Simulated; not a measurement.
# H4IN: one candidate structure, part 2 of 2

Where does H4IN go from the start given, structure listed in a database for this formula (Imm2, No. 44)?

DFT PBEsol, scalar-relativistic, plane waves, PAW. The steps go on from the part before.

### 4 Relaxing cell and atoms

File input.yaml:

```yaml
crystal:
  lattice:
    - [-2.6440362214, 3.5716331311, 2.5243144831]
    - [2.6440362214, -3.5716331311, 2.5243144831]
    - [2.6440362214, 3.5716331311, -2.5243144831]
  atoms:
    - { symbol: H, position: [0.8650706699, 0.0262590819, 0.1611884121] }
    - { symbol: H, position: [0.8650706699, 0.7038822578, 0.8388115879] }
    - { symbol: H, position: [0.2222334398, 0.101665767, 0.1205676728] }
    - { symbol: H, position: [0.9810980942, 0.101665767, 0.8794323272] }
    - { symbol: I, position: [0.530310022, 0.030310022, 0.5] }
    - { symbol: "N", position: [0.9872181244, 0.9872181244, 0.0] }
basis:
  ecutwfc: 420
kpoints:
  mp_grid: { grid: [6, 6, 6] }
hamiltonian:
  xc: pbesol
scf:
  occupations: { method: gaussian, width: 0.02 }
output:
  forces: true
  stress: true
  eigenvalues: true
relax:
  adjacent_minimum: "off"
  f_tol: 0.01
  max_steps: 80
  cell: { stress_tol: 0.05 }
```

Run with:

```console
$ dft run input.yaml --threads 1 --pin off --max-ram 2560MiB --backend cpu --events-out ev --progress --plain --runs-dir out
```

Standard output:

```text
Warning: RAYON_NUM_THREADS=1 ignored (pool sized by the plan → 1); use --threads N
Engine: dft, aarch64-unknown-linux-gnu
Pseudopotentials: kind: paw
Pseudopotential: H, paw, valence charge 1, recommended cutoff 420 eV (normal), H.paw
Pseudopotential: I, paw, valence charge 17, recommended cutoff 420 eV (normal), I.paw
Pseudopotential: N, paw, valence charge 5, recommended cutoff 420 eV (normal), N.paw
Functional definition: PBEsol
  exchange = pbesol_x
  correlation = pbesol_c
Crystal: 6 atoms, lattice volume = 95.354 Å³
Basis set: ecut = 420 eV, 1863 PW (Γ), exchange–correlation on 72×72×72 points (8 copies of the dense FFT grid, shifted against one another)
Bands: 19, of which v1, the nominal top of the filled ones, is band 13 counted from 1 (12 counted from 0)
Symmetry: 4 space group operations
Space group: Imm2 (ITA 44), of the structure as read, at distance tolerance 4.6e-5 Å
k-points: 46 of 216 (time reversal used)
Non-local potential: H, projectors of the file, l = 0: 2, l = 1: 1
Non-local potential: I, projectors of the file, l = 0: 2, l = 1: 2, l = 2: 2, l = 3: 2
Non-local potential: N, projectors of the file, l = 0: 2, l = 1: 2, l = 2: 1
PAW form: soft (Blöchl's): semilocal exchange-correlation on the pseudo side does not see the compensation charge
PAW frozen core: I, regenerated for the run's functional, and the local potential with it (the file was generated under x = pbe(κ = 0.804, μ = 0.2195149727645171), c = pbe(β = 0.06672455060314922))
PAW frozen core: N, regenerated for the run's functional, and the local potential with it (the file was generated under x = pbe(κ = 0.804, μ = 0.2195149727645171), c = pbe(β = 0.06672455060314922))
PAW one-centre angular grid: H, 110 points (default); XC on 64 Gauss nodes
PAW one-centre angular grid: I, 590 points (default); XC on 64 Gauss nodes
PAW one-centre angular grid: N, 110 points (default); XC on 64 Gauss nodes
Initial density: superposition of atomic densities (neutral atoms: chi_scale 0, normalization atom), corrected by the library's trained network
Initial wavefunctions: pseudopotential atomic-orbital guess
Functional: x = pbesol(κ = 0.804, μ = 0.12345679012345678), c = pbesol(β = 0.046)
SCF iter   1: F=—  HF=-7876.256424 eV  |F-HF|=—  |Δ(HF+E_count)|=         —  Δρ=4.17e-3  dr2=1.83e-2  ethr=1.77e-3  ⟨swp⟩=7.6  Hψ=5178  notcnv=0
preconditioner: auto → none  [insulator: Δε(μ)=3.894 eV  Ē_g=12.342 eV  σ=0.020 eV  W_gap=1.00  n_scr=14 (ndim 8)  ℏωp=14.2 eV  f_vac=0.170  D(μ)=0.00/eV (n_scr^D=0)  ε∞_Penn≈2.3]
SCF iter   2: F=—  HF=-7876.250356 eV  |F-HF|=—  |Δ(HF+E_count)|=   6.07e-3  Δρ=2.43e-3  dr2=3.46e-3  ethr=7.05e-5  ⟨swp⟩=3.0  Hψ=1974  notcnv=0  defer=70
SCF iter   3: F=—  HF=-7876.249502 eV  |F-HF|=—  |Δ(HF+E_count)|=   8.53e-4  Δρ=7.90e-4  dr2=3.88e-4  ethr=1.33e-5  ⟨swp⟩=2.6  Hψ=1567  notcnv=0  defer=70
SCF iter   4: F=—  HF=-7876.249551 eV  |F-HF|=—  |Δ(HF+E_count)|=   4.82e-5  Δρ=3.19e-4  dr2=5.93e-5  ethr=1.49e-6  ⟨swp⟩=2.4  Hψ=1176  notcnv=0  defer=70
SCF iter   5: F=—  HF=-7876.249565 eV  |F-HF|=—  |Δ(HF+E_count)|=   1.39e-5  Δρ=7.10e-5  dr2=3.06e-6  ethr=2.28e-7  ⟨swp⟩=2.0  Hψ=1078  notcnv=0  defer=70
SCF iter   6: F=-7876.249567 eV  HF=-7876.249567 eV  |F-HF|=7.34e-8  |Δ(HF+E_count)|=   2.64e-6  Δρ=7.02e-6  dr2=4.01e-8  ethr=3.85e-10  ⟨swp⟩=10.0  Hψ=5042  notcnv=0
SCF 1 converged in 6 iterations: F = -7876.249567 eV  dr2 = 4.01e-8
relax step   1: F+E_penalty+E_count = -7876.24956725 eV  Δ(F+E_penalty+E_count) = +0.000e0 eV  max|allowed force component| = 2.137e-2 eV/Å  Δτ_max = 0.0000 Å  P = -0.018 GPa  Ω = 95.354 Å³  (6 SCF iters, dr2 threshold 1.00e-7 eV, accepted)
Crystal: 6 atoms, lattice volume = 95.412 Å³
Initial density: handed on by an earlier stage of this run
Initial wavefunctions: those handed on with the density
iter 1 solved again at ethr=8.53e-8 eV; its pass at ethr=3.10e-3 eV (dr2=2.22e-5 eV) is discarded
SCF iter   1: F=—  HF=-7876.249673 eV  |F-HF|=—  |Δ(HF+E_count)|=         —  Δρ=2.22e-4  dr2=1.80e-5  ethr=8.53e-8  ⟨swp⟩=3.0  Hψ=5935  notcnv=0
preconditioner: auto → none  [insulator: Δε(μ)=3.822 eV  Ē_g=12.357 eV  σ=0.020 eV  W_gap=1.00  n_scr=14 (ndim 8)  ℏωp=14.2 eV  f_vac=0.162  D(μ)=0.00/eV (n_scr^D=0)  ε∞_Penn≈2.3]
SCF iter   2: F=—  HF=-7876.249674 eV  |F-HF|=—  |Δ(HF+E_count)|=   1.14e-6  Δρ=9.86e-5  dr2=2.98e-6  ethr=6.92e-8  ⟨swp⟩=2.0  Hψ=1060  notcnv=0
SCF iter   3: F=—  HF=-7876.249675 eV  |F-HF|=—  |Δ(HF+E_count)|=   1.70e-6  Δρ=1.69e-5  dr2=1.38e-7  ethr=1.14e-8  ⟨swp⟩=2.1  Hψ=1214  notcnv=0
SCF iter   4: F=-7876.249676 eV  HF=-7876.249676 eV  |F-HF|=3.36e-9  |Δ(HF+E_count)|=   5.19e-8  Δρ=5.05e-6  dr2=1.34e-8  ethr=1.10e-10  ⟨swp⟩=6.7  Hψ=3977  notcnv=0
SCF 2 converged in 4 iterations: F = -7876.249676 eV  dr2 = 1.34e-8
relax step   2: F+E_penalty+E_count = -7876.24967554 eV  Δ(F+E_penalty+E_count) = -1.083e-4 eV  max|allowed force component| = 1.234e-2 eV/Å  Δτ_max = 0.0023 Å  P = -0.013 GPa  Ω = 95.412 Å³  energy of the carried Pulay correction = -8.093e-5 eV  (4 SCF iters, dr2 threshold 2.85e-8 eV, accepted)
Crystal: 6 atoms, lattice volume = 95.546 Å³
Basis set: ecut = 420 eV, 1871 PW (Γ), exchange–correlation on 72×72×72 points (8 copies of the dense FFT grid, shifted against one another)
iter 1 solved again at ethr=1.25e-6 eV; its pass at ethr=3.10e-3 eV (dr2=3.25e-4 eV) is discarded
SCF iter   1: F=—  HF=-7876.249678 eV  |F-HF|=—  |Δ(HF+E_count)|=         —  Δρ=7.94e-4  dr2=3.40e-4  ethr=1.25e-6  ⟨swp⟩=2.9  Hψ=6073  notcnv=0
preconditioner: auto → none  [insulator: Δε(μ)=3.832 eV  Ē_g=12.362 eV  σ=0.020 eV  W_gap=1.00  n_scr=14 (ndim 8)  ℏωp=14.2 eV  f_vac=0.163  D(μ)=0.00/eV (n_scr^D=0)  ε∞_Penn≈2.3]
SCF iter   2: F=—  HF=-7876.249618 eV  |F-HF|=—  |Δ(HF+E_count)|=   5.97e-5  Δρ=2.89e-4  dr2=3.25e-5  ethr=1.25e-6  ⟨swp⟩=2.0  Hψ=1477  notcnv=0
SCF iter   3: F=—  HF=-7876.249626 eV  |F-HF|=—  |Δ(HF+E_count)|=   7.98e-6  Δρ=1.38e-4  dr2=6.19e-6  ethr=1.25e-7  ⟨swp⟩=2.5  Hψ=1296  notcnv=0
SCF iter   4: F=—  HF=-7876.249630 eV  |F-HF|=—  |Δ(HF+E_count)|=   4.21e-6  Δρ=3.15e-5  dr2=8.20e-7  ethr=2.38e-8  ⟨swp⟩=2.0  Hψ=1228  notcnv=0
SCF iter   5: F=—  HF=-7876.249630 eV  |F-HF|=—  |Δ(HF+E_count)|=   8.56e-8  Δρ=1.03e-5  dr2=6.18e-8  ethr=3.15e-9  ⟨swp⟩=2.0  Hψ=1241  notcnv=0
SCF iter   6: F=-7876.249630 eV  HF=-7876.249630 eV  |F-HF|=2.91e-11  |Δ(HF+E_count)|=   4.90e-9  Δρ=2.08e-6  dr2=1.83e-9  ethr=3.66e-11  ⟨swp⟩=6.2  Hψ=3818  notcnv=0
SCF 3 converged in 6 iterations: F = -7876.249630 eV  dr2 = 1.83e-9
relax step   3: F+E_penalty+E_count = -7876.24963030 eV  Δ(F+E_penalty+E_count) = +4.524e-5 eV  max|allowed force component| = 1.438e-2 eV/Å  Δτ_max = 0.0115 Å  P = +0.047 GPa  Ω = 95.546 Å³  energy of the carried Pulay correction = -2.682e-4 eV  (6 SCF iters, dr2 threshold 9.52e-9 eV, accepted)
Crystal: 6 atoms, lattice volume = 95.639 Å³
Basis set: ecut = 420 eV, 1879 PW (Γ), exchange–correlation on 72×72×72 points (8 copies of the dense FFT grid, shifted against one another)
iter 1 solved again at ethr=7.38e-8 eV; its pass at ethr=3.10e-3 eV (dr2=1.92e-5 eV) is discarded
SCF iter   1: F=—  HF=-7876.249522 eV  |F-HF|=—  |Δ(HF+E_count)|=         —  Δρ=1.39e-4  dr2=1.99e-5  ethr=7.38e-8  ⟨swp⟩=2.0  Hψ=5356  notcnv=0
preconditioner: auto → none  [insulator: Δε(μ)=3.830 eV  Ē_g=12.355 eV  σ=0.020 eV  W_gap=1.00  n_scr=14 (ndim 8)  ℏωp=14.2 eV  f_vac=0.164  D(μ)=0.00/eV (n_scr^D=0)  ε∞_Penn≈2.3]
SCF iter   2: F=—  HF=-7876.249517 eV  |F-HF|=—  |Δ(HF+E_count)|=   5.00e-6  Δρ=7.20e-5  dr2=3.18e-6  ethr=7.38e-8  ⟨swp⟩=2.0  Hψ=1239  notcnv=0
SCF iter   3: F=—  HF=-7876.249516 eV  |F-HF|=—  |Δ(HF+E_count)|=   1.04e-6  Δρ=2.22e-5  dr2=2.81e-7  ethr=1.22e-8  ⟨swp⟩=2.0  Hψ=1146  notcnv=0
SCF iter   4: F=—  HF=-7876.249516 eV  |F-HF|=—  |Δ(HF+E_count)|=   3.69e-9  Δρ=5.98e-6  dr2=2.49e-8  ethr=1.08e-9  ⟨swp⟩=2.5  Hψ=1173  notcnv=0
SCF iter   5: F=-7876.249516 eV  HF=-7876.249516 eV  |F-HF|=9.32e-10  |Δ(HF+E_count)|=   1.07e-9  Δρ=1.18e-6  dr2=6.97e-10  ethr=4.97e-11  ⟨swp⟩=5.8  Hψ=3413  notcnv=0
SCF 4 converged in 5 iterations: F = -7876.249516 eV  dr2 = 6.97e-10
relax step   4: F+E_penalty+E_count = -7876.24951557 eV  Δ(F+E_penalty+E_count) = +1.147e-4 eV  max|allowed force component| = 2.555e-3 eV/Å  Δτ_max = 0.0011 Å  P = -0.000 GPa  Ω = 95.639 Å³  energy of the carried Pulay correction = -3.985e-4 eV  (5 SCF iters, dr2 threshold 1.29e-8 eV, accepted)
Initial wavefunctions: pseudopotential atomic-orbital guess (no wavefunctions were taken with the density)
iter 1 solved again at ethr=5.46e-7 eV; its pass at ethr=3.10e-3 eV (dr2=1.42e-4 eV) is discarded
SCF iter   1: F=—  HF=-7876.248901 eV  |F-HF|=—  |Δ(HF+E_count)|=         —  Δρ=1.52e-4  dr2=7.25e-7  ethr=5.46e-7  ⟨swp⟩=3.0  Hψ=7476  notcnv=0
preconditioner: auto → none  [insulator: Δε(μ)=3.832 eV  Ē_g=12.358 eV  σ=0.020 eV  W_gap=1.00  n_scr=14 (ndim 8)  ℏωp=14.2 eV  f_vac=0.164  D(μ)=0.00/eV (n_scr^D=0)  ε∞_Penn≈2.3]
SCF iter   2: F=—  HF=-7876.249687 eV  |F-HF|=—  |Δ(HF+E_count)|=   7.86e-4  Δρ=7.59e-5  dr2=2.07e-7  ethr=2.79e-9  ⟨swp⟩=2.6  Hψ=1316  notcnv=0
SCF iter   3: F=—  HF=-7876.249887 eV  |F-HF|=—  |Δ(HF+E_count)|=   1.99e-4  Δρ=3.51e-5  dr2=3.80e-8  ethr=7.97e-10  ⟨swp⟩=2.0  Hψ=1196  notcnv=0
SCF iter   4: F=—  HF=-7876.249941 eV  |F-HF|=—  |Δ(HF+E_count)|=   5.37e-5  Δρ=3.08e-6  dr2=3.86e-9  ethr=1.46e-10  ⟨swp⟩=2.1  Hψ=1246  notcnv=0
SCF iter   5: F=—  HF=-7876.249941 eV  |F-HF|=—  |Δ(HF+E_count)|=   2.01e-7  Δρ=1.04e-6  dr2=1.03e-9  ethr=1.49e-11  ⟨swp⟩=2.7  Hψ=1465  notcnv=0
SCF iter   6: F=-7876.249941 eV  HF=-7876.249941 eV  |F-HF|=2.16e-10  |Δ(HF+E_count)|=   1.94e-9  Δρ=2.11e-7  dr2=5.08e-11  ethr=1.00e-12  ⟨swp⟩=4.2  Hψ=3523  notcnv=0
SCF 5 converged in 6 iterations: F = -7876.249941 eV  dr2 = 5.08e-11
relax step   5: F+E_penalty+E_count = -7876.24994077 eV  Δ(F+E_penalty+E_count) = -4.252e-4 eV  max|allowed force component| = 2.234e-3 eV/Å  Δτ_max = 0.0000 Å  P = +0.004 GPa  Ω = 95.639 Å³  stress off target by 1.97e-2 GPa  SCF on the basis re-selected at this cell (its energy is not comparable with the rows above)  (6 SCF iters)
basis re-selected at this cell: Δ(F+E_penalty+E_count) = -4.252e-4 eV, ΔP = +0.005 GPa vs the last step (what re-selecting the basis moved, of the pressure what is left beyond the Pulay correction that the steps carried, after the strain that the cell walked since its last selection, with what the two solves' SCF thresholds leave and, on support functions, any second-order correction that the steps lacked; it is no measure of the basis error at this ecutwfc). This SCF's stress stands 1.97e-2 GPa from its target on what of the cell is left free (relax.cell.stress_tol is 5.00e-2 GPa) and its largest allowed force component is 2.23e-3 eV/Å (relax.f_tol is 1.00e-2 eV/Å): within both
SCF converged after 6 iterations
Free energy (F): -7876.249941 eV
Harris-Foulkes:  -7876.249941 eV  (|F-HF|=2.16e-10)
Internal energy: -7876.249941 eV  (E = F + TS)
E sigma→0 (E₀):  -7876.249941 eV
Fermi energy:    2.607453 eV
--- Per-component energies (eV) ---
  E_band       = -514.021949
  E_kinetic    = 373.980644
  E_local      = -2816.774696  (includes V_loc(G=0)·N_el)
  E_nonlocal   = -35.587195
  E_hartree    = 1326.472091
  E_xc         = -219.792967
  E_vxc        = -247.374654  (∫ρ·V_xc dr)
  E_paw        = -4862.807495  (= ΣΔE_a)
  E_vpaw       = -441.205449  (= ΣTr[D̂ρ^β])
  E_aug_tail   = -0.004548  (compensation charges beyond the density's cutoff)
  E_ewald      = -1642.176017
  E_core_change = 0.440241  (= ΣΔE_core)
  E_smearing   = -0.000000  (= −TS)
  E_closure    = -0.000000  (closes the sum)
  Σ components = -7876.249941   (vs F -7876.249941, Δ=0.00e0)
--- Forces (eV/Å), atoms counted from 1 ---
  atom   1  H      0.00216047     0.00000000    -0.00100020
  atom   2  H     -0.00216047     0.00000000    -0.00100020
  atom   3  H      0.00000000    -0.00082344     0.00043135
  atom   4  H      0.00000000     0.00082344     0.00043135
  atom   5  I      0.00000000     0.00000000     0.00223402
  atom   6  N      0.00000000     0.00000000    -0.00109510
  max |Σ_I F_I| component: 1.24e-6 eV/Å
--- Stress (GPa, compression-positive) ---
        0.019741       0.000000       0.000000
        0.000000      -0.006936       0.000000
        0.000000       0.000000       0.000297
  P = ⅓ Tr σ = 0.0044 GPa (0.044 kbar)
--- Band table (eV; the first three rows and the last of 46) ---
  k-point 0: bands = ["-41.9696", "-41.9677", "-41.9667", "-41.9648", "-41.9644", "-17.4214", "-9.7540", "-7.1000", "-6.7959", "-6.7701", "0.6303", "0.6631", "0.6928", "4.5221", "7.1425", "7.4786", "7.6287", "7.6561", "8.3431"]
  k-point 1: bands = ["-41.9696", "-41.9677", "-41.9667", "-41.9648", "-41.9644", "-17.4161", "-9.7875", "-7.0796", "-6.7933", "-6.7381", "0.2947", "0.5920", "0.6040", "5.1101", "7.3082", "7.3894", "7.7723", "8.0590", "8.6509"]
  k-point 2: bands = ["-41.9696", "-41.9677", "-41.9667", "-41.9648", "-41.9644", "-17.4055", "-9.8520", "-7.0473", "-6.8005", "-6.6527", "-0.2569", "0.4450", "0.4834", "6.0609", "7.5043", "7.9126", "8.3028", "8.9171", "9.5724"]
  k-point 45: bands = ["-41.9696", "-41.9677", "-41.9666", "-41.9647", "-41.9644", "-17.3933", "-9.7380", "-7.2347", "-6.8610", "-6.7624", "0.0514", "0.3991", "0.4652", "5.8993", "6.2233", "8.4216", "9.1508", "9.2042", "10.1814"]
--- Relaxed structure (4 steps of the walk, 4 accepted, 1 SCFs on fresh bases) ---
  F+E_penalty+E_count = -7876.24994077 eV   max|allowed force component| = 2.234e-3 eV/Å   (the final SCF, on the basis selected at the relaxed cell)
  cell:  # Å, volume = 95.6392 Å³
    - [-2.657571787078661, 3.5565608532831163, 2.5296504907990487]
    - [2.657571787078661, -3.5565608532831163, 2.5296504907990487]
    - [2.657571787078661, 3.5565608532831163, -2.5296504907990487]
  atoms:
    - { symbol: H, position: [0.8652521596352066, 0.02546404687061743, 0.1602118872354108] }
    - { symbol: H, position: [0.8652521596352065, 0.7050402723997957, 0.8397881127645892] }
    - { symbol: H, position: [0.22203542332749565, 0.10055943893189288, 0.12147598439560278] }
    - { symbol: H, position: [0.9790834545362903, 0.10055943893189287, 0.8785240156043972] }
    - { symbol: I, position: [0.5322806926682101, 0.03228069266821014, 0.49999999999999994] }
    - { symbol: N, position: [0.9870971303475906, 0.9870971303475906, 1.3668523949738602e-20] }
```

It took 46 s on 1 thread of Arm Neoverse V1, shared host; peak memory 0.41 GiB.

Relaxation path:

| step | energy from step 1 (eV/cell) | largest force component (eV/Å) | pressure (GPa) | volume (Å³) |
| --- | --- | --- | --- | --- |
| 1 | 0.0000 | 0.0214 | -0.02 | 95.35 |
| 2 | -0.0001 | 0.0123 | -0.01 | 95.41 |
| 3 | -0.0001 | 0.0144 | 0.05 | 95.55 |
| 4 | 0.0001 | 0.0026 | 0.00 | 95.64 |
| 5 | -0.0004 | 0.0022 | 0.00 | 95.64 |

Step 1 is the start. Step 5 repeats the geometry before it on a plane-wave basis chosen anew for that cell, so its energy need not be comparable with the rows above.

Lengths and angles in the start's conventional setting:

|  | before | after | change |
| --- | --- | --- | --- |
| a (Å) | 5.288 | 5.315 | +0.5 % |
| b (Å) | 7.143 | 7.113 | -0.4 % |
| c (Å) | 5.049 | 5.059 | +0.2 % |
| volume (Å³/atom) | 15.89 | 15.94 | +0.3 % |
| shortest distance (Å) | 1.037 | 1.037 | 0.0 % |
| space group (0.01 Å) | Imm2 | Imm2 | same |

The run keeps the 4 symmetry operations of the start, so it could not have lowered the symmetry.

### 5 Results

This closing draws on all 2 parts. Changes of volume or cell count from the first structure of part 1.

Formation energies count from the elements, computed with the same settings in runs not shown here.

```
                          quantity                                                                      value
               cell (conventional)  a = 5.315 Å, b = 7.113 Å, c = 5.059 Å, α = 90.00°, β = 90.00°, γ = 90.00°
                       space group                                                              Imm2 (No. 44)
                            volume                                                              15.94 Å³/atom
                   gap on the mesh                                                                    3.83 eV
formation energy from the elements                                                             -0.509 eV/atom
```

**Reading.** The space group stayed Imm2, and from the first guess the volume went from 16.08 to 15.94 Å³/atom. With -0.51 eV/atom it lies under the elements, which doesn't yet make it stable against other compounds of them. These runs have no spin-orbit coupling; with I it would split and shift bands.

The gaps are Kohn-Sham values of a semilocal functional, not quasiparticle or optical gaps. Such gaps usually fall short of the measured ones; spin-orbit coupling, left out here, narrows gaps with I, so the two errors partly cancel.
